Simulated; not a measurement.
**Tl: energies, forces and stress near the listed structure**

Aim: see how energy, forces, stress and gap of Tl answer to moves of single atoms, random distortions, further strains and shifts, swapped elements, other functionals. Nothing is relaxed unless a step says so.

Program: an electronic-structure code. Level of theory: DFT PBEsol, scalar-relativistic, plane waves, PAW. These are calculated values, not measurements.

1 further run of the same task is left out (set aside as unsound or not needed).

### 1 The system as given

It takes space group P6_3/mmc (No. 194, hexagonal). The conventional cell has a = 3.456 Å, b = 3.456 Å, c = 5.525 Å, α = 90.00°, β = 90.00°, γ = 120.00°. Around Tl (site symmetry -6m2) lie 12 Tl at 3.41 to 3.46 Å.

Structure file:

```xyz
2
Lattice="3.4560 0.0000 0.0000 -1.7280 2.9930 0.0000 0.0000 0.0000 5.5250" Properties=species:S:1:pos:R:3 pbc="T T T"
Tl    0.0000    1.9953    1.3813
Tl    1.7280    0.9977    4.1438
```

The structure comes from the Crystallography Open Database.

### 2 A single atom displaced

What differs from the listed cell: atom 2 (Tl) moved by 0.09 Å.

The input, input.yaml:

```yaml
crystal:
  lattice:
    - [3.4559983565, 0.0, 0.0]
    - [-1.7279991783, 2.9929823722, 0.0]
    - [0.0, 0.0, 5.525]
  atoms:
    - { symbol: Tl, position: [0.3333333333, 0.6666666667, 0.25] }
    - { symbol: Tl, position: [0.6497107596, 0.3456889022, 0.7533411765] }
basis:
  ecutwfc: 420
kpoints:
  mp_grid: { grid: [12, 12, 8] }
hamiltonian:
  xc: pbesol
scf:
  occupations: { method: gaussian, width: 0.1 }
output:
  forces: true
  stress: true
  eigenvalues: true
```

Launch:

```
$ dft run input.yaml --threads 1 --pin off --max-ram 1331MiB --backend cpu --events-out ev --progress --plain --runs-dir out
```

Standard output, cut to the lines that bear on the results:

```text
Warning: RAYON_NUM_THREADS=1 ignored (pool sized by the plan → 1); use --threads N
[...]
Pseudopotentials: kind: paw
Pseudopotential: Tl, paw, valence charge 13, recommended cutoff 420 eV (normal), Tl.paw
Functional definition: PBEsol
[...]
Crystal: 2 atoms, lattice volume = 57.149 Å³
Basis set: ecut = 420 eV, 1105 PW (Γ), exchange–correlation on 48×48×80 points (8 copies of the dense FFT grid, shifted against one another)
Bands: 17, of which v1, the nominal top of the filled ones, is band 13 counted from 1 (12 counted from 0)
Symmetry: 2 space group operations
Space group: P-1 (ITA 2), of the structure as read, at distance tolerance 3.9e-5 Å
k-points: 580 of 1152
[...]
SCF iter   1: F=—  HF=-22591.353087 eV  |F-HF|=—  |Δ(HF+E_count)|=         —  Δρ=2.62e-3  dr2=4.58e-3  ethr=1.77e-3  ⟨swp⟩=5.8  Hψ=48041  notcnv=0
[...]
SCF iter   6: F=-22591.349332 eV  HF=-22591.349332 eV  |F-HF|=2.14e-9  |Δ(HF+E_count)|=   2.86e-8  Δρ=4.03e-6  dr2=7.78e-9  ethr=3.85e-10  ⟨swp⟩=4.5  Hψ=29977  notcnv=0
[...]
SCF converged after 6 iterations
Free energy (F): -22591.349332 eV
[...]
E sigma→0 (E₀):  -22591.347337 eV
Entropy (-TS):   -0.003991 eV (-1.996 meV/atom)
Fermi energy:    10.256634 eV
[...]
--- Forces (eV/Å), atoms counted from 1 ---
  atom   1  Tl    -0.02294118     0.01136686     0.05359813
  atom   2  Tl     0.02294118    -0.01136686    -0.05359813
[...]
--- Stress (GPa, compression-positive) ---
        0.127325      -0.115758      -0.010659
       -0.115758       0.022028       0.005181
       -0.010659       0.005181      -0.118573
  P = ⅓ Tr σ = 0.0103 GPa (0.103 kbar)
--- Band table (eV; the first three rows and the last of 580) ---
  k-point 0: bands = ["-1.5250", "-1.2983", "-1.2713", "-1.2644", "-1.2202", "-1.2048", "-1.1805", "-1.1180", "-0.8399", "-0.7831", "0.1674", "5.1300", "7.3606", "18.0716", "18.3532", "20.0767", "20.4257"]
[...]
```

Wall time 48 s (1 thread of an x86-64 CPU, shared host); peak memory 0.69 GiB.

### 3 Random moves and strain, cell strained

Against the listed cell: strain xx, yy, zz, yz, xz, xy = +2.5, +1.8, +2.8, +1.0, -0.5, +0.2 %; atoms moved by 0.03 Å root mean square, at most 0.03 Å.

The input, input.yaml:

```yaml
crystal:
  lattice:
    - [3.5420872756, 0.0077414363, -0.0186623911]
    - [-1.7643393573, 3.0423867403, 0.0392610193]
    - [-0.029835, 0.05525, 5.68019725]
  atoms:
    - { symbol: Tl, position: [0.3376943206, 0.6736062331, 0.246121267] }
    - { symbol: Tl, position: [0.6623056794, 0.3263937669, 0.753878733] }
basis:
  ecutwfc: 420
kpoints:
  mp_grid: { grid: [12, 12, 8] }
hamiltonian:
  xc: pbesol
scf:
  occupations: { method: gaussian, width: 0.1 }
output:
  forces: true
  stress: true
  eigenvalues: true
```

Launch:

```
$ dft run input.yaml --threads 1 --pin off --max-ram 1331MiB --backend cpu --events-out ev --progress --plain --runs-dir out
```

Standard output, cut to the lines that bear on the results:

```text
Warning: RAYON_NUM_THREADS=1 ignored (pool sized by the plan → 1); use --threads N
[...]
[... 3 set-up lines as earlier in the session ...]
[...]
Crystal: 2 atoms, lattice volume = 61.282 Å³
Basis set: ecut = 420 eV, 1187 PW (Γ), exchange–correlation on 48×48×80 points (8 copies of the dense FFT grid, shifted against one another)
Bands: 17, of which v1, the nominal top of the filled ones, is band 13 counted from 1 (12 counted from 0)
[... 2 set-up lines as earlier in the session ...]
k-points: 580 of 1152
[...]
SCF iter   1: F=—  HF=-22591.320509 eV  |F-HF|=—  |Δ(HF+E_count)|=         —  Δρ=2.51e-3  dr2=4.47e-3  ethr=1.77e-3  ⟨swp⟩=5.8  Hψ=47452  notcnv=0
[...]
SCF iter   6: F=-22591.316896 eV  HF=-22591.316896 eV  |F-HF|=7.67e-9  |Δ(HF+E_count)|=  2.18e-10  Δρ=5.40e-6  dr2=1.53e-8  ethr=3.85e-10  ⟨swp⟩=4.5  Hψ=30125  notcnv=0
[...]
SCF converged after 6 iterations
Free energy (F): -22591.316896 eV
[...]
E sigma→0 (E₀):  -22591.314470 eV
Entropy (-TS):   -0.004851 eV (-2.426 meV/atom)
Fermi energy:    9.293239 eV
[...]
--- Forces (eV/Å), atoms counted from 1 ---
  atom   1  Tl    -0.00175379    -0.01299295     0.09380283
  atom   2  Tl     0.00175379     0.01299295    -0.09380283
[...]
--- Stress (GPa, compression-positive) ---
       -2.001516      -0.034145       0.135027
       -0.034145      -1.811582      -0.268410
        0.135027      -0.268410      -2.441099
  P = ⅓ Tr σ = -2.0847 GPa (-20.847 kbar)
--- Band table (eV; the first three rows and the last of 580) ---
  k-point 0: bands = ["-2.3490", "-2.1830", "-2.1633", "-2.1470", "-2.1252", "-2.1027", "-2.0595", "-2.0352", "-1.7852", "-1.7569", "-0.3378", "4.0775", "6.6560", "16.8366", "16.8926", "18.6153", "18.8919"]
[...]
```

Run time: 49 s. Hardware: 1 thread of an x86-64 CPU, shared host; peak memory 0.71 GiB.

Sizes of the forces (eV/Å): Tl1 0.09, Tl2 0.09.

### 4 Substitution of an element, cell strained: Tl → Sc, first probe

The change: Sc takes all sites of Tl, and lengths are scaled by 1.103 as a first guess of the size; strain xx, yy, zz, yz, xz, xy = +3.8, +3.8, +3.8, +0.0, +0.0, +0.0 %.

The input, input.yaml:

```yaml
crystal:
  lattice:
    - [3.9569036079, 0.0, 0.0]
    - [-1.978451804, 3.4267790448, 0.0]
    - [0.0, 0.0, 6.325782069]
  atoms:
    - { symbol: Sc, position: [0.3333333333, 0.6666666667, 0.25] }
    - { symbol: Sc, position: [0.6666666667, 0.3333333333, 0.75] }
basis:
  ecutwfc: 420
kpoints:
  mp_grid: { grid: [6, 6, 4] }
hamiltonian:
  xc: pbesol
scf:
  occupations: { method: gaussian, width: 0.1 }
output:
  forces: true
  stress: true
  eigenvalues: true
```

Launch:

```
$ dft run input.yaml --threads 1 --pin off --max-ram 1331MiB --backend cpu --events-out ev --progress --plain --runs-dir out
```

Standard output, cut to the lines that bear on the results:

```text
Warning: RAYON_NUM_THREADS=1 ignored (pool sized by the plan → 1); use --threads N
[...]
[... 1 set-up line as earlier in the session ...]
Pseudopotential: Sc, paw, valence charge 11, recommended cutoff 420 eV (normal), Sc.paw
[... 1 set-up line as earlier in the session ...]
[...]
Crystal: 2 atoms, lattice volume = 85.774 Å³
Basis set: ecut = 420 eV, 1725 PW (Γ), exchange–correlation on 54×54×90 points (8 copies of the dense FFT grid, shifted against one another)
Bands: 15, of which v1, the nominal top of the filled ones, is band 11 counted from 1 (10 counted from 0)
Symmetry: 24 space group operations
Space group: P63/mmc (ITA 194), of the structure as read, at distance tolerance 4.4e-5 Å
k-points: 21 of 144
[...]
SCF iter   1: F=—  HF=-4220.521302 eV  |F-HF|=—  |Δ(HF+E_count)|=         —  Δρ=2.61e-3  dr2=5.26e-3  ethr=1.77e-3  ⟨swp⟩=3.0  Hψ=1202  notcnv=0
[...]
SCF iter   6: F=-4220.520837 eV  HF=-4220.520837 eV  |F-HF|=2.51e-10  |Δ(HF+E_count)|=  9.92e-10  Δρ=2.02e-6  dr2=4.56e-9  ethr=4.55e-10  ⟨swp⟩=4.0  Hψ=1001  notcnv=0
[...]
SCF converged after 6 iterations
Free energy (F): -4220.520837 eV
[...]
E sigma→0 (E₀):  -4220.502143 eV
Entropy (-TS):   -0.037389 eV (-18.695 meV/atom)
Fermi energy:    4.196511 eV
[...]
--- Forces (eV/Å), atoms counted from 1 ---
  atom   1  Sc     0.00000000    -0.00000000     0.00000000
  atom   2  Sc    -0.00000000     0.00000000    -0.00000000
[...]
--- Stress (GPa, compression-positive) ---
      -11.457509      -0.000000      -0.000000
        0.000000     -11.457509       0.000000
       -0.000000       0.000000     -11.950861
  P = ⅓ Tr σ = -11.6220 GPa (-116.220 kbar)
--- Band table (eV; the first three rows and the last of 21) ---
  k-point 0: bands = ["-46.3736", "-46.3688", "-25.0382", "-25.0092", "-25.0092", "-25.0007", "-25.0007", "-24.9855", "0.2626", "3.0187", "4.1881", "5.0615", "5.0615", "5.0991", "5.2345"]
[...]
```

Run time: 2.8 s. Hardware: 1 thread of an x86-64 CPU, shared host; peak memory 0.35 GiB.

### 5 One element swapped, cell strained: Tl → Sc

input.yaml: that of step 4 with these lines changed.

```diff
@@ -11,3 +11,3 @@
 kpoints:
-  mp_grid: { grid: [6, 6, 4] }
+  mp_grid: { grid: [12, 12, 8] }
 hamiltonian:
@@ -20 +20,2 @@
   eigenvalues: true
+  populations: true
```

Launch:

```
$ dft run input.yaml --threads 1 --pin off --max-ram 1331MiB --backend cpu --events-out ev --progress --plain --runs-dir out
```

Standard output, cut to the lines that bear on the results:

```text
Warning: RAYON_NUM_THREADS=1 ignored (pool sized by the plan → 1); use --threads N
[...]
[... 3 set-up lines as earlier in the session ...]
[...]
Crystal: 2 atoms, lattice volume = 85.774 Å³
Basis set: ecut = 420 eV, 1725 PW (Γ), exchange–correlation on 54×54×90 points (8 copies of the dense FFT grid, shifted against one another)
Bands: 15, of which v1, the nominal top of the filled ones, is band 11 counted from 1 (10 counted from 0)
[... 2 set-up lines as earlier in the session ...]
k-points: 95 of 1152
[...]
SCF iter   1: F=—  HF=-4220.521092 eV  |F-HF|=—  |Δ(HF+E_count)|=         —  Δρ=2.68e-3  dr2=5.79e-3  ethr=1.77e-3  ⟨swp⟩=3.0  Hψ=5425  notcnv=0
[...]
SCF iter   6: F=-4220.520460 eV  HF=-4220.520460 eV  |F-HF|=9.55e-10  |Δ(HF+E_count)|=   1.54e-9  Δρ=2.22e-6  dr2=6.11e-9  ethr=4.55e-10  ⟨swp⟩=4.2  Hψ=4734  notcnv=0
[...]
SCF converged after 6 iterations
Free energy (F): -4220.520460 eV
[...]
E sigma→0 (E₀):  -4220.500764 eV
Entropy (-TS):   -0.039391 eV (-19.695 meV/atom)
Fermi energy:    4.198122 eV
[...]
--- Forces (eV/Å), atoms counted from 1 ---
  atom   1  Sc     0.00000000    -0.00000000     0.00000000
  atom   2  Sc    -0.00000000     0.00000000    -0.00000000
[...]
--- Stress (GPa, compression-positive) ---
      -11.462110      -0.000000      -0.000000
        0.000000     -11.462110       0.000000
       -0.000000       0.000000     -11.936515
  P = ⅓ Tr σ = -11.6202 GPa (-116.202 kbar)
--- Band table (eV; the first three rows and the last of 95) ---
  k-point 0: bands = ["-46.3759", "-46.3711", "-25.0408", "-25.0111", "-25.0111", "-25.0026", "-25.0026", "-24.9881", "0.2628", "3.0189", "4.1876", "5.0605", "5.0605", "5.0974", "5.2335"]
[...]
--- Löwdin populations: 2 sites ---
  site symbol       q [e]
     0     Sc     10.7562
     1     Sc     10.7562
  spilling = 0.022160 (of n_electrons = 22.000000)
```

Run time: 13 s. Hardware: 1 thread of an x86-64 CPU, shared host; peak memory 0.41 GiB.

Per atom:

```tsv
atom	Löwdin electrons
Sc1	10.76
Sc2	10.76
```

The Löwdin counts miss 0.49 of the 22 electrons, which the atomic orbitals do not span, so they are no charges.

[end of part 1 of 2]
